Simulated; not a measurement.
# Ti2AlO4: the cost of one run


1 further run of the same task is left out (it didn't finish).

## (1) The system as given

It takes space group Fd-3m (No. 227, cubic). Conventional cell: a = 8.365 Å, b = 8.365 Å, c = 8.365 Å, α = 90.00°, β = 90.00°, γ = 90.00°. Ti (site symmetry -3m) is surrounded by 6 O at 2.11 Å. Al (site symmetry -43m) is surrounded by 4 O at 1.78 Å. O (site symmetry 3m) is surrounded by 1 Al at 1.78 Å and 3 Ti at 2.11 Å.

As a file:

```cif
data_structure
_symmetry_space_group_name_H-M 'P 1'
_symmetry_Int_Tables_number 1
_cell_length_a 5.9152
_cell_length_b 5.9152
_cell_length_c 5.9152
_cell_angle_alpha 60.000
_cell_angle_beta 60.000
_cell_angle_gamma 60.000
_cell_volume 146.35
loop_
_atom_site_label
_atom_site_type_symbol
_atom_site_fract_x
_atom_site_fract_y
_atom_site_fract_z
_atom_site_occupancy
Ti1 Ti 0.12500 0.12500 0.12500 1
Ti2 Ti 0.12500 0.62500 0.12500 1
Ti3 Ti 0.62500 0.12500 0.12500 1
Ti4 Ti 0.12500 0.12500 0.62500 1
Al1 Al 0.50000 0.50000 0.50000 1
Al2 Al 0.75000 0.75000 0.75000 1
O1 O 0.86867 0.37711 0.37711 1
O2 O 0.87289 0.87289 0.38133 1
O3 O 0.87289 0.87289 0.87289 1
O4 O 0.87289 0.38133 0.87289 1
O5 O 0.37711 0.37711 0.86867 1
O6 O 0.38133 0.87289 0.87289 1
O7 O 0.37711 0.37711 0.37711 1
O8 O 0.37711 0.86867 0.37711 1
```

The structure comes from the Materials Project (structure only).

## (2) Functional and cell changed: r2SCAN

Against the listed cell: strain xx, yy, zz, yz, xz, xy = -1.2, -1.2, -1.2, +0.0, +0.0, +0.0 %.

Contents of input.yaml:

```yaml
crystal:
  lattice:
    - [0.0, 4.1323791551, 4.1323791551]
    - [4.1323791551, 0.0, 4.1323791551]
    - [4.1323791551, 4.1323791551, 0.0]
  atoms:
    - { symbol: Ti, position: [0.125, 0.125, 0.125], spin: 1.0 }
    - { symbol: Ti, position: [0.125, 0.625, 0.125], spin: 1.0 }
    - { symbol: Ti, position: [0.625, 0.125, 0.125], spin: 1.0 }
    - { symbol: Ti, position: [0.125, 0.125, 0.625], spin: 1.0 }
    - { symbol: Al, position: [0.5, 0.5, 0.5] }
    - { symbol: Al, position: [0.75, 0.75, 0.75] }
    - { symbol: O, position: [0.8686660025, 0.3771113325, 0.3771113325] }
    - { symbol: O, position: [0.8728886675, 0.8728886675, 0.3813339975] }
    - { symbol: O, position: [0.8728886675, 0.8728886675, 0.8728886675] }
    - { symbol: O, position: [0.8728886675, 0.3813339975, 0.8728886675] }
    - { symbol: O, position: [0.3771113325, 0.3771113325, 0.8686660025] }
    - { symbol: O, position: [0.3813339975, 0.8728886675, 0.8728886675] }
    - { symbol: O, position: [0.3771113325, 0.3771113325, 0.3771113325] }
    - { symbol: O, position: [0.3771113325, 0.8686660025, 0.3771113325] }
basis:
  ecutwfc: 500
kpoints:
  mp_grid: { grid: [8, 8, 8] }
hamiltonian:
  xc: r2scan
scf:
  occupations: { method: gaussian, width: 0.1 }
output:
  forces: true
  stress: true
  eigenvalues: true
  populations: true
magnetization:
  spin_polarized: true
```

Command:

```console
dft run input.yaml --threads 2 --pin off --max-ram 2662MiB --backend cpu --events-out ev --progress --plain --runs-dir out
```

Q: Estimate wall time and peak memory on 2 threads of an x86-64 CPU, shared host.

About 80 s, with a peak of 1.6 GiB.
